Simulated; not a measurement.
# WNH₂+ (singlet): PBE, r2SCAN, PBE0, B3LYP, wB97M-V, B2PLYP, PBE-QIDH over vertical gaps between states and displaced geometries, def2-SVP, part 2 of 3

Gaussian basis; def2-SVP, all electrons in the functionals, frozen cores in the correlation of double hybrids and RPA.

## (12) PBE0, displaced geometry v1

Contents of in.yaml:

```yaml
crystal:
  periodic: [false, false, false]
  atoms:
    - {symbol: W, position_ang: [0.000101, 0.001013, 0.151688]}
    - {symbol: N, position_ang: [-0.000732, -0.029542, -1.667319]}
    - {symbol: H, position_ang: [0.047232, 0.984889, -2.102937]}
    - {symbol: H, position_ang: [-0.055545, -0.759061, -2.394029]}
basis:
  gaussian: {orbitals: def2-SVP}
total_charge: 1
magnetization: {spin_polarized: true, initial_magnetization: 0}
hamiltonian: {xc: {name: PBE0}}
output: {forces: true, orbitals: {seedname: orbitals}}
```

Launch:

```
> dft run in.yaml --threads 1 --pin off --events-out ev --progress --plain --max-ram 2393MiB
```

Log:

```text
Functional definition: PBE0
  name "PBE0"
  cite "Adamo & Barone, J. Chem. Phys. 110, 6158 (1999) doi:10.1063/1.478522"
  cite "Perdew, Burke & Ernzerhof, Phys. Rev. Lett. 77, 3865 (1996) doi:10.1103/PhysRevLett.77.3865"
  parent pbe
  parameter a = 0.25
  parameter kappa = 0.804
  parameter beta = 0.06672455060314922
  exchange = (1 - a)*pbe_x(kappa = kappa, mu = beta*pi^2/3) + a*exact_x
  correlation = pbe_c(beta = beta)
564 factors; integrals over basis functions are off by at most 1.3e-3 eV
mean field evaluation 1: about -3312.9164 eV, gradient 6.6e1 eV
mean field evaluation 2: about -3119.8272 eV, gradient 1.6e2 eV
mean field evaluation 4: about -3330.4695 eV, gradient 1.6e1 eV
mean field evaluation 8: about -3332.0116 eV, gradient 1.0e0 eV
mean field evaluation 16: about -3332.2081 eV, gradient 9.4e-1 eV
mean field evaluation 32: about -3333.3027 eV, gradient 2.2e0 eV
mean field evaluation 64: about -3334.0325 eV, gradient 7.2e-2 eV
mean field evaluation 96: about -3334.0244 eV, gradient 2.7e-1 eV
mean field evaluation 128: about -3334.0056 eV, gradient 1.8e0 eV
mean field evaluation 160: about -3334.0186 eV, gradient 3.1e-1 eV
mean field -3334.07211441 eV, -122.5248902892 hartree, gradient 1.1e-7 eV, S^2 1.951048; 20 other end points of the search recorded, 0 dependent functions left out
the calculation of the forces begins
reference -3334.07214432 eV, -122.5248913884 hartree; 11, 11 occupied and 45, 45 virtual orbitals, 564 factors
Total energy: -3334.07214432 eV, -122.5248913884 hartree
Atom 0 at     0.000101     0.001013     0.151688 Å, force    -0.004442    -0.296091     0.790869 eV/Å
Atom 1 at    -0.000732    -0.029542    -1.667319 Å, force     0.076600     2.579527    -1.539085 eV/Å
Atom 2 at     0.047232     0.984889    -2.102937 Å, force    -0.096015    -2.333746     0.552275 eV/Å
Atom 3 at    -0.055545    -0.759061    -2.394029 Å, force     0.023857     0.050310     0.195940 eV/Å
Dipole moment:    -0.002943     0.072039    -0.205481 e Å
```

Wall time 30 s (1 thread of Arm Neoverse V2, shared host).

From the report: ⟨S²⟩ of the determinant 1.951 (pure singlet: 0.00). The determinant is far from a pure spin state, so its energy mixes those of several spin states (harmless only where they are near-degenerate, as at dissociation).

From charge 1, singlet: +1.8 kcal/mol.

## (13) PBE0, displaced geometry v2

Contents of in.yaml:

```yaml
crystal:
  periodic: [false, false, false]
  atoms:
    - {symbol: W, position_ang: [0.012026, -0.000066, 0.149576]}
    - {symbol: N, position_ang: [-0.152848, -0.006104, -1.646685]}
    - {symbol: H, position_ang: [-0.076228, 0.916593, -2.047870]}
    - {symbol: H, position_ang: [0.006881, -0.819812, -2.350550]}
basis:
  gaussian: {orbitals: def2-SVP}
total_charge: 1
magnetization: {spin_polarized: true, initial_magnetization: 0}
hamiltonian: {xc: {name: PBE0}}
output: {orbitals: {seedname: orbitals}}
```

Launched as before.

Log, cut to the lines that bear on the results:

```text
Functional definition: PBE0
  name "PBE0"
  cite "Adamo & Barone, J. Chem. Phys. 110, 6158 (1999) doi:10.1063/1.478522"
  cite "Perdew, Burke & Ernzerhof, Phys. Rev. Lett. 77, 3865 (1996) doi:10.1103/PhysRevLett.77.3865"
  parent pbe
[...]
635 factors; their error is unknown
[...]
mean field -3334.03010619 eV, -122.5233465159 hartree, gradient 5.7e-6 eV, S^2 1.949366; 10 other end points of the search recorded, 0 dependent functions left out
reference -3334.03013616 eV, -122.5233476170 hartree; 11, 11 occupied and 45, 45 virtual orbitals, 635 factors
Total energy: -3334.03013616 eV, -122.5233476170 hartree
```

It took 18 s on 1 thread of Arm Neoverse V2, shared host.

From the report: ⟨S²⟩ of the determinant 1.949 (pure singlet: 0.00). The determinant is far from a pure spin state, so its energy mixes those of several spin states (harmless only where they are near-degenerate, as at dissociation).

From charge 1, singlet: +2.8 kcal/mol.

## (14) B3LYP, charge 1, singlet

Contents of in.yaml:

```yaml
crystal:
  periodic: [false, false, false]
  atoms:
    - {symbol: W, position_ang: [0.000000, 0.000000, 0.150514]}
    - {symbol: N, position_ang: [0.000000, -0.014412, -1.657340]}
    - {symbol: H, position_ang: [0.000000, 0.940709, -2.050345]}
    - {symbol: H, position_ang: [0.000000, -0.740427, -2.371239]}
basis:
  gaussian: {orbitals: def2-SVP}
total_charge: 1
magnetization: {spin_polarized: true, initial_magnetization: 0}
hamiltonian: {xc: {name: B3LYP}}
```

The command is unchanged.

Log, cut to the lines that bear on the results:

```text
Functional definition: B3LYP
  name "B3LYP"
  cite "Stephens, Devlin, Chabalowski & Frisch, J. Phys. Chem. 98, 11623 (1994) doi:10.1021/j100096a001"
  cite "Becke, Phys. Rev. A 38, 3098 (1988) doi:10.1103/PhysRevA.38.3098"
  cite "Lee, Yang & Parr, Phys. Rev. B 37, 785 (1988) doi:10.1103/PhysRevB.37.785"
  cite "Vosko, Wilk & Nusair, Can. J. Phys. 58, 1200 (1980) doi:10.1139/p80-159"
[...]
635 factors; their error is unknown
[...]
mean field -3336.84373116 eV, -122.6267453264 hartree, gradient 2.0e-6 eV, S^2 1.917886; 20 other end points of the search recorded, 0 dependent functions left out
reference -3336.84393012 eV, -122.6267526378 hartree; 11, 11 occupied and 45, 45 virtual orbitals, 635 factors
Total energy: -3336.84393012 eV, -122.6267526378 hartree
```

Run time: 24 s. Hardware: 1 thread of Arm Neoverse V2, shared host.

From the report: ⟨S²⟩ of the determinant 1.918 (pure singlet: 0.00). The determinant is far from a pure spin state, so its energy mixes those of several spin states (harmless only where they are near-degenerate, as at dissociation).

## (15) B3LYP, charge 1, triplet

in.yaml: that of step 14 with these lines changed.

```diff
@@ -10,3 +10,3 @@
 total_charge: 1
-magnetization: {spin_polarized: true, initial_magnetization: 0}
+magnetization: {spin_polarized: true, initial_magnetization: 2}
 hamiltonian: {xc: {name: B3LYP}}
```

The command is unchanged.

Log, cut to the lines that bear on the results:

```text
Functional definition: B3LYP
  name "B3LYP"
  cite "Stephens, Devlin, Chabalowski & Frisch, J. Phys. Chem. 98, 11623 (1994) doi:10.1021/j100096a001"
  cite "Becke, Phys. Rev. A 38, 3098 (1988) doi:10.1103/PhysRevA.38.3098"
  cite "Lee, Yang & Parr, Phys. Rev. B 37, 785 (1988) doi:10.1103/PhysRevB.37.785"
  cite "Vosko, Wilk & Nusair, Can. J. Phys. 58, 1200 (1980) doi:10.1139/p80-159"
[...]
564 factors; integrals over basis functions are off by at most 1.4e-3 eV
[...]
mean field -3337.19500512 eV, -122.6396544061 hartree, gradient 2.7e-6 eV, S^2 2.895016; 11 other end points of the search recorded, 0 dependent functions left out
reference -3337.19520372 eV, -122.6396617046 hartree; 12, 10 occupied and 44, 46 virtual orbitals, 564 factors
Total energy: -3337.19520372 eV, -122.6396617046 hartree
```

It took 22 s on 1 thread of Arm Neoverse V2, shared host.

From the report: ⟨S²⟩ of the determinant 2.895 (pure triplet: 2.00). The determinant is far from a pure spin state, so its energy mixes those of several spin states (harmless only where they are near-degenerate, as at dissociation).

From charge 1, singlet: -8.1 kcal/mol.

## (16) B3LYP, displaced geometry v1

Contents of in.yaml:

```yaml
crystal:
  periodic: [false, false, false]
  atoms:
    - {symbol: W, position_ang: [0.000101, 0.001013, 0.151688]}
    - {symbol: N, position_ang: [-0.000732, -0.029542, -1.667319]}
    - {symbol: H, position_ang: [0.047232, 0.984889, -2.102937]}
    - {symbol: H, position_ang: [-0.055545, -0.759061, -2.394029]}
basis:
  gaussian: {orbitals: def2-SVP}
total_charge: 1
magnetization: {spin_polarized: true, initial_magnetization: 0}
hamiltonian: {xc: {name: B3LYP}}
```

The command is unchanged.

Log, cut to the lines that bear on the results:

```text
Functional definition: B3LYP
  name "B3LYP"
  cite "Stephens, Devlin, Chabalowski & Frisch, J. Phys. Chem. 98, 11623 (1994) doi:10.1021/j100096a001"
  cite "Becke, Phys. Rev. A 38, 3098 (1988) doi:10.1103/PhysRevA.38.3098"
  cite "Lee, Yang & Parr, Phys. Rev. B 37, 785 (1988) doi:10.1103/PhysRevB.37.785"
  cite "Vosko, Wilk & Nusair, Can. J. Phys. 58, 1200 (1980) doi:10.1139/p80-159"
[...]
635 factors; their error is unknown
[...]
mean field -3336.78117890 eV, -122.6244465730 hartree, gradient 2.8e-6 eV, S^2 1.918973; 20 other end points of the search recorded, 0 dependent functions left out
reference -3336.78137843 eV, -122.6244539057 hartree; 11, 11 occupied and 45, 45 virtual orbitals, 635 factors
Total energy: -3336.78137843 eV, -122.6244539057 hartree
```

Run time: 24 s. Hardware: 1 thread of Arm Neoverse V2, shared host.

From the report: ⟨S²⟩ of the determinant 1.919 (pure singlet: 0.00). The determinant is far from a pure spin state, so its energy mixes those of several spin states (harmless only where they are near-degenerate, as at dissociation).

From charge 1, singlet: +1.4 kcal/mol.

## (17) B3LYP, displaced geometry v2

Contents of in.yaml:

```yaml
crystal:
  periodic: [false, false, false]
  atoms:
    - {symbol: W, position_ang: [0.012026, -0.000066, 0.149576]}
    - {symbol: N, position_ang: [-0.152848, -0.006104, -1.646685]}
    - {symbol: H, position_ang: [-0.076228, 0.916593, -2.047870]}
    - {symbol: H, position_ang: [0.006881, -0.819812, -2.350550]}
basis:
  gaussian: {orbitals: def2-SVP}
total_charge: 1
magnetization: {spin_polarized: true, initial_magnetization: 0}
hamiltonian: {xc: {name: B3LYP}}
```

Same command.

Log, cut to the lines that bear on the results:

```text
Functional definition: B3LYP
  name "B3LYP"
  cite "Stephens, Devlin, Chabalowski & Frisch, J. Phys. Chem. 98, 11623 (1994) doi:10.1021/j100096a001"
  cite "Becke, Phys. Rev. A 38, 3098 (1988) doi:10.1103/PhysRevA.38.3098"
  cite "Lee, Yang & Parr, Phys. Rev. B 37, 785 (1988) doi:10.1103/PhysRevB.37.785"
  cite "Vosko, Wilk & Nusair, Can. J. Phys. 58, 1200 (1980) doi:10.1139/p80-159"
[...]
635 factors; their error is unknown
[...]
mean field -3336.72813153 eV, -122.6224971183 hartree, gradient 7.8e-6 eV, S^2 1.915910; 10 other end points of the search recorded, 0 dependent functions left out
reference -3336.72833198 eV, -122.6225044844 hartree; 11, 11 occupied and 45, 45 virtual orbitals, 635 factors
Total energy: -3336.72833198 eV, -122.6225044844 hartree
```

Run time: 21 s. Hardware: 1 thread of Arm Neoverse V2, shared host.

From the report: ⟨S²⟩ of the determinant 1.916 (pure singlet: 0.00). The determinant is far from a pure spin state, so its energy mixes those of several spin states (harmless only where they are near-degenerate, as at dissociation).

From charge 1, singlet: +2.7 kcal/mol.

## (18) wB97M-V, charge 1, singlet

Contents of in.yaml:

```yaml
crystal:
  periodic: [false, false, false]
  atoms:
    - {symbol: W, position_ang: [0.000000, 0.000000, 0.150514]}
    - {symbol: N, position_ang: [0.000000, -0.014412, -1.657340]}
    - {symbol: H, position_ang: [0.000000, 0.940709, -2.050345]}
    - {symbol: H, position_ang: [0.000000, -0.740427, -2.371239]}
basis:
  gaussian: {orbitals: def2-SVP}
total_charge: 1
magnetization: {spin_polarized: true, initial_magnetization: 0}
hamiltonian: {xc: {name: wB97M-V}}
output: {forces: true, orbitals: {seedname: orbitals}}
```

The command is unchanged.

Log:

```text
Functional definition: wB97M-V
  name "wB97M-V"
  cite "Mardirossian & Head-Gordon, J. Chem. Phys. 144, 214110 (2016) doi:10.1063/1.4952647"
  cite "Becke, J. Chem. Phys. 107, 8554 (1997) doi:10.1063/1.475007"
  cite "Vydrov & Van Voorhis, J. Chem. Phys. 133, 244103 (2010) doi:10.1063/1.3521275"
  # Of w^i u^j: cxij and so on, Table III.
  parameter omega = 0.3/bohr
  parameter cx = 0.15
  parameter cx01 = 1.007
  parameter cx10 = 0.259
  parameter css00 = 0.443
  parameter css04 = -1.437
  parameter css10 = -4.535
  parameter css20 = -3.390
  parameter css43 = 4.278
  parameter cos00 = 1.000
  parameter cos10 = 1.358
  parameter cos20 = 2.924
  parameter cos21 = -8.812
  parameter cos60 = -1.390
  parameter cos61 = 9.142
  parameter b = 6.0
  parameter c = 0.01
  gx(w, u) = 1 - cx + cx01*u + cx10*w
  gss(w, u) = css00 + css04*u^4 + css10*w + css20*w^2 + css43*w^4*u^3
  gos(w, u) = cos00 + cos10*w + (cos20 + cos21*u)*w^2 + (cos60 + cos61*u)*w^6
  exchange = spin_sum(e_x_unif_sr(omega)*gx(b97_w, b97_u_x)) + cx*exact_x_sr(omega) + exact_x_lr(omega)
  correlation = spin_sum(e_c_pw_mod_same_spin*gss(b97_w, b97_u_same))
      + integral(e_c_pw_mod_opposite_spin*gos(b97_w_opposite, b97_u_opposite)) + vv10(b, c)
564 factors; integrals over basis functions are off by at most 1.4e-3 eV
147 factors; integrals over basis functions are off by at most 7.1e-4 eV
mean field evaluation 1: about -3317.0505 eV, gradient 5.8e1 eV
mean field evaluation 2: about -3286.6075 eV, gradient 9.6e1 eV
mean field evaluation 4: about -3331.0837 eV, gradient 2.6e0 eV
mean field evaluation 8: about -3331.2709 eV, gradient 4.3e-1 eV
mean field evaluation 16: about -3331.3151 eV, gradient 1.8e-1 eV
mean field evaluation 32: about -3332.0459 eV, gradient 7.5e-1 eV
mean field evaluation 64: about -3332.7889 eV, gradient 5.9e-7 eV
mean field evaluation 96: about -3332.4508 eV, gradient 1.7e-6 eV
mean field evaluation 128: about -3332.8227 eV, gradient 4.1e-3 eV
mean field evaluation 160: about -3332.7787 eV, gradient 4.8e-1 eV
mean field evaluation 192: about -3332.7596 eV, gradient 1.7e0 eV
mean field -3332.82274394 eV, -122.4789767715 hartree, gradient 2.2e-6 eV, S^2 1.863627; 19 other end points of the search recorded, 0 dependent functions left out
the calculation of the forces begins
reference -3332.82278923 eV, -122.4789784359 hartree; 11, 11 occupied and 45, 45 virtual orbitals, 564 factors
Total energy: -3332.82278923 eV, -122.4789784359 hartree
Atom 0 at     0.000000     0.000000     0.150514 Å, force    -0.000000    -0.309833     1.536300 eV/Å
Atom 1 at     0.000000    -0.014412    -1.657340 Å, force     0.000000     0.818296    -0.862409 eV/Å
Atom 2 at     0.000000     0.940709    -2.050345 Å, force    -0.000000    -0.216165    -0.462725 eV/Å
Atom 3 at     0.000000    -0.740427    -2.371239 Å, force    -0.000000    -0.292298    -0.211166 eV/Å
Dipole moment:    -0.000000     0.056734    -0.160265 e Å
```

It took 4.1 min on 1 thread of Arm Neoverse V2, shared host; peak memory 0.29 GiB.

From the report: ⟨S²⟩ of the determinant 1.864 (pure singlet: 0.00). The determinant is far from a pure spin state, so its energy mixes those of several spin states (harmless only where they are near-degenerate, as at dissociation).

## (19) wB97M-V, charge 1, triplet

in.yaml: that of step 18 with these lines changed.

```diff
@@ -10,4 +10,4 @@
 total_charge: 1
-magnetization: {spin_polarized: true, initial_magnetization: 0}
+magnetization: {spin_polarized: true, initial_magnetization: 2}
 hamiltonian: {xc: {name: wB97M-V}}
-output: {forces: true, orbitals: {seedname: orbitals}}
+output: {orbitals: {seedname: orbitals}}
```

Launched as before.

Log, cut to the lines that bear on the results:

```text
Functional definition: wB97M-V
  name "wB97M-V"
  cite "Mardirossian & Head-Gordon, J. Chem. Phys. 144, 214110 (2016) doi:10.1063/1.4952647"
  cite "Becke, J. Chem. Phys. 107, 8554 (1997) doi:10.1063/1.475007"
  cite "Vydrov & Van Voorhis, J. Chem. Phys. 133, 244103 (2010) doi:10.1063/1.3521275"
  # Of w^i u^j: cxij and so on, Table III.
[...]
  gx(w, u) = 1 - cx + cx01*u + cx10*w
[...]
      + integral(e_c_pw_mod_opposite_spin*gos(b97_w_opposite, b97_u_opposite)) + vv10(b, c)
610 factors; their error is unknown
147 factors; integrals over basis functions are off by at most 7.1e-4 eV
[...]
mean field -3333.24185323 eV, -122.4943787537 hartree, gradient 1.9e-6 eV, S^2 2.844433; 11 other end points of the search recorded, 0 dependent functions left out
reference -3333.24189862 eV, -122.4943804218 hartree; 12, 10 occupied and 44, 46 virtual orbitals, 610 factors
Total energy: -3333.24189862 eV, -122.4943804218 hartree
```

It took 93 s on 1 thread of Arm Neoverse V2, shared host; peak memory 0.29 GiB.

From the report: ⟨S²⟩ of the determinant 2.844 (pure triplet: 2.00). The determinant is far from a pure spin state, so its energy mixes those of several spin states (harmless only where they are near-degenerate, as at dissociation).

From charge 1, singlet: -9.7 kcal/mol.

## (20) wB97M-V, displaced geometry v1

Contents of in.yaml:

```yaml
crystal:
  periodic: [false, false, false]
  atoms:
    - {symbol: W, position_ang: [0.000101, 0.001013, 0.151688]}
    - {symbol: N, position_ang: [-0.000732, -0.029542, -1.667319]}
    - {symbol: H, position_ang: [0.047232, 0.984889, -2.102937]}
    - {symbol: H, position_ang: [-0.055545, -0.759061, -2.394029]}
basis:
  gaussian: {orbitals: def2-SVP}
total_charge: 1
magnetization: {spin_polarized: true, initial_magnetization: 0}
hamiltonian: {xc: {name: wB97M-V}}
output: {forces: true, orbitals: {seedname: orbitals}}
```

The command is unchanged.

Log:

```text
Functional definition: wB97M-V
  name "wB97M-V"
  cite "Mardirossian & Head-Gordon, J. Chem. Phys. 144, 214110 (2016) doi:10.1063/1.4952647"
  cite "Becke, J. Chem. Phys. 107, 8554 (1997) doi:10.1063/1.475007"
  cite "Vydrov & Van Voorhis, J. Chem. Phys. 133, 244103 (2010) doi:10.1063/1.3521275"
  # Of w^i u^j: cxij and so on, Table III.
  parameter omega = 0.3/bohr
  parameter cx = 0.15
  parameter cx01 = 1.007
  parameter cx10 = 0.259
  parameter css00 = 0.443
  parameter css04 = -1.437
  parameter css10 = -4.535
  parameter css20 = -3.390
  parameter css43 = 4.278
  parameter cos00 = 1.000
  parameter cos10 = 1.358
  parameter cos20 = 2.924
  parameter cos21 = -8.812
  parameter cos60 = -1.390
  parameter cos61 = 9.142
  parameter b = 6.0
  parameter c = 0.01
  gx(w, u) = 1 - cx + cx01*u + cx10*w
  gss(w, u) = css00 + css04*u^4 + css10*w + css20*w^2 + css43*w^4*u^3
  gos(w, u) = cos00 + cos10*w + (cos20 + cos21*u)*w^2 + (cos60 + cos61*u)*w^6
  exchange = spin_sum(e_x_unif_sr(omega)*gx(b97_w, b97_u_x)) + cx*exact_x_sr(omega) + exact_x_lr(omega)
  correlation = spin_sum(e_c_pw_mod_same_spin*gss(b97_w, b97_u_same))
      + integral(e_c_pw_mod_opposite_spin*gos(b97_w_opposite, b97_u_opposite)) + vv10(b, c)
564 factors; integrals over basis functions are off by at most 1.3e-3 eV
146 factors; integrals over basis functions are off by at most 7.1e-4 eV
mean field evaluation 1: about -3317.0798 eV, gradient 5.8e1 eV
mean field evaluation 2: about -3285.2988 eV, gradient 9.7e1 eV
mean field evaluation 4: about -3331.0203 eV, gradient 2.7e0 eV
mean field evaluation 8: about -3331.2115 eV, gradient 4.5e-1 eV
mean field evaluation 16: about -3331.2647 eV, gradient 2.1e-1 eV
mean field evaluation 32: about -3332.3669 eV, gradient 3.7e-1 eV
mean field evaluation 64: about -3332.4178 eV, gradient 5.3e0 eV
mean field evaluation 96: about -3332.5924 eV, gradient 1.7e0 eV
mean field evaluation 128: about -3332.7056 eV, gradient 2.5e-1 eV
mean field evaluation 160: about -3332.7281 eV, gradient 1.6e-1 eV
mean field evaluation 192: about -3332.6655 eV, gradient 5.2e-1 eV
mean field evaluation 224: about -3332.6747 eV, gradient 2.2e0 eV
mean field -3332.74623806 eV, -122.4761652322 hartree, gradient 1.9e-6 eV, S^2 1.865600; 20 other end points of the search recorded, 0 dependent functions left out
the calculation of the forces begins
reference -3332.74628327 eV, -122.4761668935 hartree; 11, 11 occupied and 45, 45 virtual orbitals, 564 factors
Total energy: -3332.74628327 eV, -122.4761668935 hartree
Atom 0 at     0.000101     0.001013     0.151688 Å, force    -0.003498    -0.276909     0.896427 eV/Å
Atom 1 at    -0.000732    -0.029542    -1.667319 Å, force     0.074193     2.524125    -1.636469 eV/Å
Atom 2 at     0.047232     0.984889    -2.102937 Å, force    -0.096902    -2.339736     0.550923 eV/Å
Atom 3 at    -0.055545    -0.759061    -2.394029 Å, force     0.026207     0.092520     0.189119 eV/Å
Dipole moment:    -0.002916     0.071959    -0.173919 e Å
```

It took 5 min on 1 thread of Arm Neoverse V2, shared host; peak memory 0.29 GiB.

From the report: ⟨S²⟩ of the determinant 1.866 (pure singlet: 0.00). The determinant is far from a pure spin state, so its energy mixes those of several spin states (harmless only where they are near-degenerate, as at dissociation).

From charge 1, singlet: +1.8 kcal/mol.

## (21) wB97M-V, displaced geometry v2

Contents of in.yaml:

```yaml
crystal:
  periodic: [false, false, false]
  atoms:
    - {symbol: W, position_ang: [0.012026, -0.000066, 0.149576]}
    - {symbol: N, position_ang: [-0.152848, -0.006104, -1.646685]}
    - {symbol: H, position_ang: [-0.076228, 0.916593, -2.047870]}
    - {symbol: H, position_ang: [0.006881, -0.819812, -2.350550]}
basis:
  gaussian: {orbitals: def2-SVP}
total_charge: 1
magnetization: {spin_polarized: true, initial_magnetization: 0}
hamiltonian: {xc: {name: wB97M-V}}
output: {orbitals: {seedname: orbitals}}
```

Launched as before.

Log, cut to the lines that bear on the results:

```text
Functional definition: wB97M-V
  name "wB97M-V"
  cite "Mardirossian & Head-Gordon, J. Chem. Phys. 144, 214110 (2016) doi:10.1063/1.4952647"
  cite "Becke, J. Chem. Phys. 107, 8554 (1997) doi:10.1063/1.475007"
  cite "Vydrov & Van Voorhis, J. Chem. Phys. 133, 244103 (2010) doi:10.1063/1.3521275"
  # Of w^i u^j: cxij and so on, Table III.
[...]
  gx(w, u) = 1 - cx + cx01*u + cx10*w
[...]
      + integral(e_c_pw_mod_opposite_spin*gos(b97_w_opposite, b97_u_opposite)) + vv10(b, c)
610 factors; their error is unknown
146 factors; integrals over basis functions are off by at most 7.0e-4 eV
[...]
mean field -3332.69968011 eV, -122.4744542590 hartree, gradient 7.8e-6 eV, S^2 1.860945; 10 other end points of the search recorded, 0 dependent functions left out
reference -3332.69972555 eV, -122.4744559291 hartree; 11, 11 occupied and 45, 45 virtual orbitals, 610 factors
Total energy: -3332.69972555 eV, -122.4744559291 hartree
```

Wall time 1.9 min (1 thread of Arm Neoverse V2, shared host); peak memory 0.29 GiB.

From the report: ⟨S²⟩ of the determinant 1.861 (pure singlet: 0.00). The determinant is far from a pure spin state, so its energy mixes those of several spin states (harmless only where they are near-degenerate, as at dissociation).

From charge 1, singlet: +2.8 kcal/mol.

(Part 2 of 3 ends here.)
